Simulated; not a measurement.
# C2H5AlF2O: single points with varied inputs, part 2 of 2

Gaussian basis; the settings change from run to run. The steps go on from the part before.

### Step 8. B2GP-PLYP/def2-TZVPP

Set apart from the defaults: finite nuclei, relativity set to none.

Contents of in.yaml:

```yaml
crystal:
  periodic: [false, false, false]
  atoms:
    - {symbol: O, position_ang: [1.034269, 1.199181, -1.646276]}
    - {symbol: Al, position_ang: [0.751203, -0.390913, -1.164588]}
    - {symbol: F, position_ang: [1.346789, -1.643715, -2.057076]}
    - {symbol: C, position_ang: [-0.278689, -0.745190, 0.442900]}
    - {symbol: C, position_ang: [-0.739884, 0.478112, 1.186384]}
    - {symbol: F, position_ang: [-1.471307, 0.118731, 2.313994]}
    - {symbol: H, position_ang: [1.526749, 1.463877, -2.421087]}
    - {symbol: H, position_ang: [-1.143690, -1.356621, 0.159130]}
    - {symbol: H, position_ang: [0.329236, -1.376042, 1.102143]}
    - {symbol: H, position_ang: [0.100386, 1.086992, 1.532622]}
    - {symbol: H, position_ang: [-1.389661, 1.108587, 0.572554]}
basis:
  gaussian: {orbitals: def2-TZVPP, nuclear_model: gaussian}
hamiltonian: {xc: {name: B2GP-PLYP}, pseudopotentials: {relativity: none}}
output: {forces: true}
```

The run is started by

```
$ dft run in.yaml --threads 4 --pin off --events-out ev --progress --plain --max-ram 10444MiB
```

Standard output:

```text
Functional definition: B2GP-PLYP
  name "B2GP-PLYP"
  cite "Karton, Tarnopolsky, Lamère, Schatz & Martin, J. Phys. Chem. A 112, 12868 (2008) doi:10.1021/jp801805p"
  cite "Becke, Phys. Rev. A 38, 3098 (1988) doi:10.1103/PhysRevA.38.3098"
  cite "Lee, Yang & Parr, Phys. Rev. B 37, 785 (1988) doi:10.1103/PhysRevB.37.785"
  parameter a = 0.65
  parameter c = 0.36
  exchange = (1 - a)*b88_x + a*exact_x
  correlation = (1 - c)*lyp_c + c*(mp2_os + mp2_ss)
1637 factors; integrals over basis functions are off by at most 1.0e-3 eV
mean field evaluation 1: about -16209.5675 eV, gradient 6.5e1 eV
mean field evaluation 2: about -16209.6838 eV, gradient 6.5e1 eV
mean field evaluation 4: about -16216.7679 eV, gradient 5.2e0 eV
mean field evaluation 8: about -16216.8480 eV, gradient 4.4e-1 eV
mean field evaluation 16: about -16216.8485 eV, gradient 2.9e-4 eV
mean field -16216.84845525 eV, -595.9581885556 hartree, gradient 5.7e-6 eV, S^2 0.000000; 0 other end points of the search recorded, 0 dependent functions left out
10 core orbitals not correlated: weight in the atoms' cores, before any rotation towards them, 1.000 or more for the frozen orbitals, at most 0.000 for the correlated occupied ones
reference -16216.84858242 eV, -595.9581932293 hartree; 18, 18 occupied and 239, 239 virtual orbitals, 1637 factors
second order -35.87093732 eV of doubles, -0.00000000 eV of singles
the calculation of the forces begins
Total energy: -16229.76211986 eV, -596.4327569769 hartree
Atom 0 at     1.034269     1.199181    -1.646276 Å, force     0.075621     0.055233    -0.120639 eV/Å
Atom 1 at     0.751203    -0.390913    -1.164588 Å, force     0.021599    -0.032990    -0.028162 eV/Å
Atom 2 at     1.346789    -1.643715    -2.057076 Å, force    -0.001803    -0.005134     0.000631 eV/Å
Atom 3 at    -0.278689    -0.745190     0.442900 Å, force    -0.017754    -0.227303     0.024767 eV/Å
Atom 4 at    -0.739884     0.478112     1.186384 Å, force     0.096831     0.295965    -0.147050 eV/Å
Atom 5 at    -1.471307     0.118731     2.313994 Å, force    -0.077930    -0.031408     0.120773 eV/Å
Atom 6 at     1.526749     1.463877    -2.421087 Å, force    -0.067792    -0.017136     0.107066 eV/Å
Atom 7 at    -1.143690    -1.356621     0.159130 Å, force     0.117619     0.096103     0.058074 eV/Å
Atom 8 at     0.329236    -1.376042     1.102143 Å, force    -0.099252     0.098782    -0.082833 eV/Å
Atom 9 at     0.100386     1.086992     1.532622 Å, force    -0.159629    -0.114478    -0.054570 eV/Å
Atom 10 at    -1.389661     1.108587     0.572554 Å, force     0.112489    -0.117636     0.121943 eV/Å
Dipole moment:     0.209241     0.170447    -0.329537 e Å
```

Wall time 36 s (4 threads, shared host); peak memory 0.91 GiB.

Largest force 0.344 eV/Å, dipole 2.05 D.

### Step 9. RPBE/def2-SVPD

This run has coordinates scaled by 1.25, density fitting with cc-pVTZ-jkfit.

Contents of in.yaml:

```yaml
crystal:
  periodic: [false, false, false]
  atoms:
    - {symbol: O, position_ang: [1.292837, 1.498976, -2.057845]}
    - {symbol: Al, position_ang: [0.939003, -0.488641, -1.455735]}
    - {symbol: F, position_ang: [1.683486, -2.054644, -2.571345]}
    - {symbol: C, position_ang: [-0.348362, -0.931488, 0.553626]}
    - {symbol: C, position_ang: [-0.924855, 0.597640, 1.482980]}
    - {symbol: F, position_ang: [-1.839134, 0.148414, 2.892493]}
    - {symbol: H, position_ang: [1.908436, 1.829846, -3.026359]}
    - {symbol: H, position_ang: [-1.429613, -1.695776, 0.198912]}
    - {symbol: H, position_ang: [0.411545, -1.720052, 1.377678]}
    - {symbol: H, position_ang: [0.125482, 1.358740, 1.915777]}
    - {symbol: H, position_ang: [-1.737076, 1.385734, 0.715692]}
basis:
  gaussian: {orbitals: def2-SVPD, fitting: {mean_field: cc-pVTZ-jkfit}}
hamiltonian: {xc: {name: RPBE}}
```

The command is unchanged.

Standard output:

```text
Functional definition: RPBE
  name "RPBE"
  cite "Hammer, Hansen & Nørskov, Phys. Rev. B 59, 7413 (1999) doi:10.1103/PhysRevB.59.7413"
  cite "Perdew, Burke & Ernzerhof, Phys. Rev. Lett. 77, 3865 (1996) doi:10.1103/PhysRevLett.77.3865"
  parameter kappa = 0.804
  parameter beta = 0.06672455060314922
  exchange = rpbe_x(kappa = kappa, mu = beta*pi^2/3)
  correlation = pbe_c(beta = beta)
666 factors; integrals over basis functions are off by at most 3.4e-1 eV
mean field evaluation 1: about -16203.3308 eV, gradient 8.5e1 eV
mean field evaluation 2: about -16044.0115 eV, gradient 2.3e2 eV
mean field evaluation 4: about -16215.7336 eV, gradient 3.3e1 eV
mean field evaluation 8: about -16218.7116 eV, gradient 1.3e0 eV
mean field evaluation 16: about -16218.7194 eV, gradient 2.5e-4 eV
mean field -16218.71939428 eV, -596.0269442969 hartree, gradient 5.3e-5 eV, S^2 0.000000; 0 other end points of the search recorded, 0 dependent functions left out
reference -16218.71945933 eV, -596.0269466876 hartree; 28, 28 occupied and 145, 145 virtual orbitals, 666 factors
Total energy: -16218.71945933 eV, -596.0269466876 hartree
```

It took 3.2 s on 4 threads, shared host.

### Step 10. RPBE/aug-pcseg-2

Set apart from the defaults: charge +1, multiplicity 2.

Contents of in.yaml:

```yaml
crystal:
  periodic: [false, false, false]
  atoms:
    - {symbol: O, position_ang: [1.034269, 1.199181, -1.646276]}
    - {symbol: Al, position_ang: [0.751203, -0.390913, -1.164588]}
    - {symbol: F, position_ang: [1.346789, -1.643715, -2.057076]}
    - {symbol: C, position_ang: [-0.278689, -0.745190, 0.442900]}
    - {symbol: C, position_ang: [-0.739884, 0.478112, 1.186384]}
    - {symbol: F, position_ang: [-1.471307, 0.118731, 2.313994]}
    - {symbol: H, position_ang: [1.526749, 1.463877, -2.421087]}
    - {symbol: H, position_ang: [-1.143690, -1.356621, 0.159130]}
    - {symbol: H, position_ang: [0.329236, -1.376042, 1.102143]}
    - {symbol: H, position_ang: [0.100386, 1.086992, 1.532622]}
    - {symbol: H, position_ang: [-1.389661, 1.108587, 0.572554]}
basis:
  gaussian: {orbitals: aug-pcseg-2}
total_charge: 1
magnetization: {spin_polarized: true, initial_magnetization: 1}
hamiltonian: {xc: {name: RPBE}}
output: {forces: true}
```

Same command.

Standard output:

```text
Functional definition: RPBE
  name "RPBE"
  cite "Hammer, Hansen & Nørskov, Phys. Rev. B 59, 7413 (1999) doi:10.1103/PhysRevB.59.7413"
  cite "Perdew, Burke & Ernzerhof, Phys. Rev. Lett. 77, 3865 (1996) doi:10.1103/PhysRevLett.77.3865"
  parameter kappa = 0.804
  parameter beta = 0.06672455060314922
  exchange = rpbe_x(kappa = kappa, mu = beta*pi^2/3)
  correlation = pbe_c(beta = beta)
1614 factors; their error is unknown
mean field evaluation 1: about -16198.8580 eV, gradient 9.1e1 eV
mean field evaluation 2: about -16008.0873 eV, gradient 1.9e2 eV
mean field evaluation 4: about -16222.0748 eV, gradient 3.7e1 eV
mean field evaluation 8: about -16225.5525 eV, gradient 2.3e1 eV
mean field evaluation 16: about -16229.7274 eV, gradient 5.3e-1 eV
mean field evaluation 32: about -16229.6744 eV, gradient 5.4e-5 eV
mean field evaluation 64: about -16229.5927 eV, gradient 2.2e0 eV
mean field evaluation 96: about -16229.6628 eV, gradient 1.2e-1 eV
mean field -16229.67441577 eV, -596.4295339110 hartree, gradient 1.9e-6 eV, S^2 0.752481; 8 other end points of the search recorded, 0 dependent functions left out
the calculation of the forces begins
reference -16229.67448430 eV, -596.4295364297 hartree; 28, 27 occupied and 367, 368 virtual orbitals, 1614 factors
Total energy: -16229.67448430 eV, -596.4295364297 hartree
Atom 0 at     1.034269     1.199181    -1.646276 Å, force    -0.528709     0.744875     0.533009 eV/Å
Atom 1 at     0.751203    -0.390913    -1.164588 Å, force     0.548798    -0.461681    -0.906849 eV/Å
Atom 2 at     1.346789    -1.643715    -2.057076 Å, force    -0.086196    -0.249281     0.125513 eV/Å
Atom 3 at    -0.278689    -0.745190     0.442900 Å, force    -0.945615    -1.447494     1.742001 eV/Å
Atom 4 at    -0.739884     0.478112     1.186384 Å, force    -0.119497     2.159261    -0.410737 eV/Å
Atom 5 at    -1.471307     0.118731     2.313994 Å, force    -0.019655    -0.792866    -0.166679 eV/Å
Atom 6 at     1.526749     1.463877    -2.421087 Å, force     0.581961     0.262683    -0.664268 eV/Å
Atom 7 at    -1.143690    -1.356621     0.159130 Å, force    -0.167649    -0.235929    -0.245427 eV/Å
Atom 8 at     0.329236    -1.376042     1.102143 Å, force     0.622977    -0.337294    -0.221515 eV/Å
Atom 9 at     0.100386     1.086992     1.532622 Å, force     0.261188     0.105904     0.249419 eV/Å
Atom 10 at    -1.389661     1.108587     0.572554 Å, force    -0.147602     0.251821    -0.034468 eV/Å
Dipole moment:     0.032919     0.276441    -0.062917 e Å
```

Wall time 5 min (4 threads, shared host); peak memory 2.4 GiB.

Largest force 2.454 eV/Å, ⟨S²⟩ 0.752.

### Step 11. All runs side by side

```csv
level,charge,multiplicity,geometry,functions,energy (eV),time
wB97X-V/cc-pVTZ-DK,0,1,"relaxed, point charge",254,-16255.689,22 s
BCCD(T)/cc-pVDZ,0,1,relaxed,113,-16201.918,1.9 min
rPW86-PBE/aug-cc-pVTZ,0,1,"scaled, point charge",395,-16259.263,36 s
r2SCANh/STO-3G,0,1,shaken,39,-16017.641,1.8 s
revPBE0/x2c-TZVPPall,0,3,relaxed,267,-16248.211,50 s
PBE0/cc-pVTZ,0,1,relaxed,254,-16228.047,7 s
B2GP-PLYP/def2-TZVPP,0,1,relaxed,267,-16229.762,36 s
RPBE/def2-SVPD,0,1,scaled,173,-16218.719,3.2 s
RPBE/aug-pcseg-2,1,2,relaxed,395,-16229.674,5 min
```

### Step 12. Summary of results

This closing draws on all 2 parts.

```
                                         quantity                    value
                                             runs                        9
                                         quickest    r2SCANh/STO-3G, 1.8 s
                                          slowest  RPBE/aug-pcseg-2, 5 min
spread of total energies, same state and geometry                  27.8 eV
```

**Reading.** RPBE/aug-pcseg-2 took 170 times as long as r2SCANh/STO-3G. The jobs differ in tasks and options as well as level. Total energies at one charge and spin differ by 28 eV between levels, so only differences within one level mean anything. At the PBE0-D4/def2-TZVP geometry and in the same state, runs without warnings or point charges leave forces up to 0.34 eV/Å (B2GP-PLYP/def2-TZVPP).
